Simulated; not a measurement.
# Mg: response to strain

Aim: deform Mg (zz strain of -2 %) and compute stress, forces and field gradients with LAPW, PAW and all-electron datasets made for the crystal.

Method: DFT PBEsol, scalar-relativistic.

**1. The starting structure**

The structure is cubic, space group Im-3m (No. 229). Conventional cell: a = 2.953 Å, b = 2.953 Å, c = 2.953 Å, α = 90.00°, β = 90.00°, γ = 90.00°. Mg (site symmetry m-3m) has 8 Mg at 2.56 Å as nearest neighbours.

As a file:

```
Mg
1.0
    -1.47650    1.47650    1.47650
     1.47650   -1.47650    1.47650
     1.47650    1.47650   -1.47650
Mg
1
Direct
  0.00000 0.00000 0.00000
```

**2. After the deformation**

Space group Im-3m before, I4/mmm after.

**3. All-electron LAPW**

The input, input.yaml:

```yaml
crystal:
  lattice:
    - [-1.4765, 1.4765, 1.44697]
    - [1.4765, -1.4765, 1.44697]
    - [1.4765, 1.4765, -1.44697]
  atoms:
    - { symbol: Mg, position: [0.0, 0.0, 0.0] }
kpoints:
  mp_grid: { grid: [16, 16, 16] }
  band_path:
    path:
      - [0.0, 0.0, 0.0]
      - [0.0, 0.0, 0.5]
      - [-0.5, 0.5, 0.5]
      - [0.0, 0.0, 0.0]
      - [0.4901, 0.4901, -0.4901]
      - [-0.4901, 0.5099, 0.4901]
      - [-0.5, 0.5, 0.5]
      - [0.0, 0.0, 0.5]
      - [0.25, 0.25, 0.25]
    npoints: 5
scf:
  occupations: { method: fermi_dirac, width: 0.05 }
hamiltonian:
  xc: pbesol
  pseudopotentials: { kind: all_electron, lapw: { basis_error: 0.00025 } }
output:
  forces: true
  stress: true
  eigenvalues: true
```

The run is started by

```bash
> dft run input.yaml --threads 1 --pin off --max-ram 3072MiB --backend cpu --events-out ev --progress --plain --runs-dir out
```

The log of the run, cut to the lines that bear on the results:

```text
LAPW: plane waves up to 7.971 Å⁻¹, error target 2.5e-4 eV per atom; small_component_spin mean_spin; Mg in spheres of 1.270 Å, 10 of its electrons in bands, Dirac shells []
[...]
Pseudopotentials: kind: all_electron
Pseudopotential: Mg, LAPW, valence charge 10, Koelling and Harmon's equation, gaussian nucleus
Functional definition: PBEsol
[...]
Crystal: 1 atoms, lattice volume = 12.618 Å³
Basis set: ecut = 242.04828624975886 eV, 87 PW (Γ), exchange–correlation at level 2
Bands: 9, of which v1, the nominal top of the filled ones, is band 5 counted from 1 (4 counted from 0)
Symmetry: 16 space group operations
Space group: I4/mmm (ITA 139), of the structure as read, at distance tolerance 2.3e-5 Å
k-points: 349 of 4096
[...]
SCF iter   1: F=—  HF=-5438.396871 eV  |F-HF|=—  |Δ(HF+E_count)|=         —  Δρ=1.50e-2  dr2=1.74e-2  ethr=1.74e-4  ⟨swp⟩=3.4  Hψ=25146  notcnv=0
[...]
SCF iter   5: F=-5438.378201 eV  HF=-5438.378201 eV  |F-HF|=2.80e-9  |Δ(HF+E_count)|=   3.46e-7  Δρ=2.00e-6  dr2=2.39e-10  ethr=5.29e-10  ⟨swp⟩=2.2  Hψ=7924  notcnv=0
[...]
NSCF: frozen V_eff on 41 k-points
SCF converged after 5 iterations
Free energy (F): -5438.378201 eV
[...]
E sigma→0 (E₀):  -5438.377108 eV
Entropy (-TS):   -0.002186 eV (-2.186 meV/atom)
Fermi energy:    11.644771 eV
[...]
--- Forces (eV/Å), atoms counted from 1 ---
  atom   1  Mg     0.00000000     0.00000000     0.00000000
[...]
--- Stress (GPa, compression-positive) ---
       64.215971      -0.000000       0.000000
       -0.000000      64.215971      -0.000000
        0.000000      -0.000000      65.779246
  P = ⅓ Tr σ = 64.7371 GPa (647.371 kbar)
--- Band table (eV; the first three rows and the last of 349) ---
  k-point 0: bands = ["-63.6361", "-30.4332", "-30.4332", "-30.4316", "1.7114", "28.8197", "29.4225", "29.4225", "31.7031"]
[...]
```

Run time: 13 s. Hardware: 1 thread of Arm Neoverse V1, shared host; peak memory 0.33 GiB.

This run gives: pressure 64.74 GPa; no gap.

**4. Frozen-core PAW**

The input, input.yaml:

```yaml
crystal:
  lattice:
    - [-1.4765, 1.4765, 1.44697]
    - [1.4765, -1.4765, 1.44697]
    - [1.4765, 1.4765, -1.44697]
  atoms:
    - { symbol: Mg, position: [0.0, 0.0, 0.0] }
kpoints:
  mp_grid: { grid: [16, 16, 16] }
scf:
  occupations: { method: fermi_dirac, width: 0.05 }
hamiltonian:
  xc: pbesol
  pseudopotentials: { kind: paw }
output:
  forces: true
  stress: true
  eigenvalues: true
  efg: { contact_densities: true }
```

The run is started by

```bash
> dft run input.yaml --threads 1 --pin off --max-ram 3072MiB --backend cpu --events-out ev --progress --plain --runs-dir out
```

The log of the run, cut to the lines that bear on the results:

```text
[...]
Pseudopotentials: kind: paw
Pseudopotential: Mg, paw, valence charge 10, recommended cutoff 420 eV (normal)
[... 1 set-up line as earlier in the session ...]
[...]
Crystal: 1 atoms, lattice volume = 12.618 Å³
Basis set: ecut = 420 eV, 241 PW (Γ), exchange–correlation on 36×36×36 points (8 copies of the dense FFT grid, shifted against one another)
Bands: 9, of which v1, the nominal top of the filled ones, is band 5 counted from 1 (4 counted from 0)
[... 2 set-up lines as earlier in the session ...]
k-points: 349 of 4096
[...]
SCF iter   1: F=—  HF=-1910.782435 eV  |F-HF|=—  |Δ(HF+E_count)|=         —  Δρ=3.36e-3  dr2=4.35e-4  ethr=1.77e-3  ⟨swp⟩=5.1  Hψ=21669  notcnv=0
[...]
SCF iter   6: F=-1910.781662 eV  HF=-1910.781662 eV  |F-HF|=2.27e-13  |Δ(HF+E_count)|=  2.35e-10  Δρ=1.03e-7  dr2=4.74e-13  ethr=1.37e-12  ⟨swp⟩=1.1  Hψ=9546  notcnv=0
[...]
SCF converged after 6 iterations
Free energy (F): -1910.781662 eV
[...]
E sigma→0 (E₀):  -1910.780568 eV
Entropy (-TS):   -0.002188 eV (-2.188 meV/atom)
Fermi energy:    12.122179 eV
[...]
--- Forces (eV/Å), atoms counted from 1 ---
  atom   1  Mg     0.00000000     0.00000000     0.00000000
[...]
--- Stress (GPa, compression-positive) ---
       64.217452      -0.000000       0.000000
       -0.000000      64.217452       0.000000
        0.000000       0.000000      65.776763
  P = ⅓ Tr σ = 64.7372 GPa (647.372 kbar)
--- PAW observables at the nuclei: V_zz in 10²¹ V/m², potentials from the cell's mean, atoms counted from 1 ---
  atom   1  Mg V_zz =    -0.119053   η = 0.0000   by run symmetry: allowed
            electrostatic potential = -1105.752982 V   contact ρ = 7768.333834 e/Å³
--- Band table (eV; the first three rows and the last of 349) ---
  k-point 0: bands = ["-63.1093", "-29.8969", "-29.8969", "-29.8952", "2.1876", "29.3333", "29.9381", "29.9381", "32.2081"]
[...]
```

It took 3.1 s on 1 thread of Arm Neoverse V1, shared host; peak memory 0.3 GiB.

Read from it: pressure 64.74 GPa; no gap; Vzz Mg -0.12 (η = 0.00) (10²¹ V/m²).

**5. Datasets made for this crystal**

input.yaml, as its differences from that of step 4:

```diff
@@ -13,3 +13,3 @@
   xc: pbesol
-  pseudopotentials: { kind: paw }
+  pseudopotentials: { kind: all_electron, datasets: crystal }
 output:
```

The run is started by

```bash
> dft run input.yaml --threads 1 --pin off --max-ram 3072MiB --backend cpu --events-out ev --progress --plain --runs-dir out
```

The log of the run, cut to the lines that bear on the results:

```text
[...]
[... 1 set-up line as earlier in the session ...]
Pseudopotential: Mg, paw, valence charge 10, recommended cutoff 160 eV (normal), Koelling and Harmon's equation, gaussian nucleus
[... 1 set-up line as earlier in the session ...]
[...]
Crystal: 1 atoms, lattice volume = 12.618 Å³
Basis set: ecut = 160 eV, 55 PW (Γ), exchange–correlation on 24×24×24 points (8 copies of the dense FFT grid, shifted against one another)
Bands: 5, of which v1, the nominal top of the filled ones, is band 1 counted from 1 (0 counted from 0)
[... 2 set-up lines as earlier in the session ...]
k-points: 349 of 4096
[...]
SCF iter   1: F=—  HF=-5438.374261 eV  |F-HF|=—  |Δ(HF+E_count)|=         —  Δρ=2.21e-2  dr2=6.01e-2  ethr=2.93e-3  ⟨swp⟩=3.1  Hψ=10978  notcnv=0
[...]
Fermi energy:    11.644805 eV
[...]
  The terms above E_closure are by the made datasets' own strengths, without shells solved beside the bands.
--- Forces (eV/Å), atoms counted from 1 ---
  atom   1  Mg     0.00000000     0.00000000     0.00000000
[...]
--- Stress (GPa, compression-positive) ---
       64.216355      -0.000000      -0.000000
       -0.000000      64.216355      -0.000000
        0.000000      -0.000000      65.779498
  P = ⅓ Tr σ = 64.7374 GPa (647.374 kbar)
  It holds what live shells' own plane waves past their cutoff add
--- PAW observables at the nuclei: V_zz in 10²¹ V/m², potentials from the cell's mean, atoms counted from 1 ---
  atom   1  Mg V_zz =    -0.124340   η = 0.0000   by run symmetry: allowed
            electrostatic potential = -1104.620844 V   contact ρ = 7772.562923 e/Å³
--- Band table (eV; the first three rows and the last of 349) ---
  k-point 0: bands = ["1.7115", "28.8201", "29.4229"]
[...]
```

Wall time 4.8 s (1 thread of Arm Neoverse V1, shared host); peak memory 0.28 GiB.

Result: pressure 64.74 GPa; no gap; Vzz Mg -0.12 (η = 0.00) (10²¹ V/m²).

**6. Stress and forces compared**

Stress (GPa, compression positive):

```tsv
method	xx	yy	zz	yz	xz	xy
LAPW	64.22	64.22	65.78	0.00	0.00	0.00
PAW	64.22	64.22	65.78	0.00	0.00	0.00
crystal datasets	64.22	64.22	65.78	0.00	0.00	0.00
```

```
          method  pressure (GPa)  Vzz Mg (10²¹ V/m²)  SCF cycles, all passes
            LAPW           64.74                   –                       5
             PAW           64.74               -0.12                       6
crystal datasets           64.74               -0.12                       6
```

**7. Summary of results**

```
                                 quantity                                              value
                                 pressure  LAPW 64.74, PAW 64.74, crystal datasets 64.74 GPa
largest shear or deviatoric stress (LAPW)                                           1.04 GPa
```

The largest part of the stress beyond the pressure is 1.04 GPa in size, in the zz component. No run of the undeformed cell stands beside it, so the pressure holds what the given cell had before the change. PAW: stress within 0.01 GPa of LAPW. Crystal datasets: stress within 0.01 GPa of LAPW.
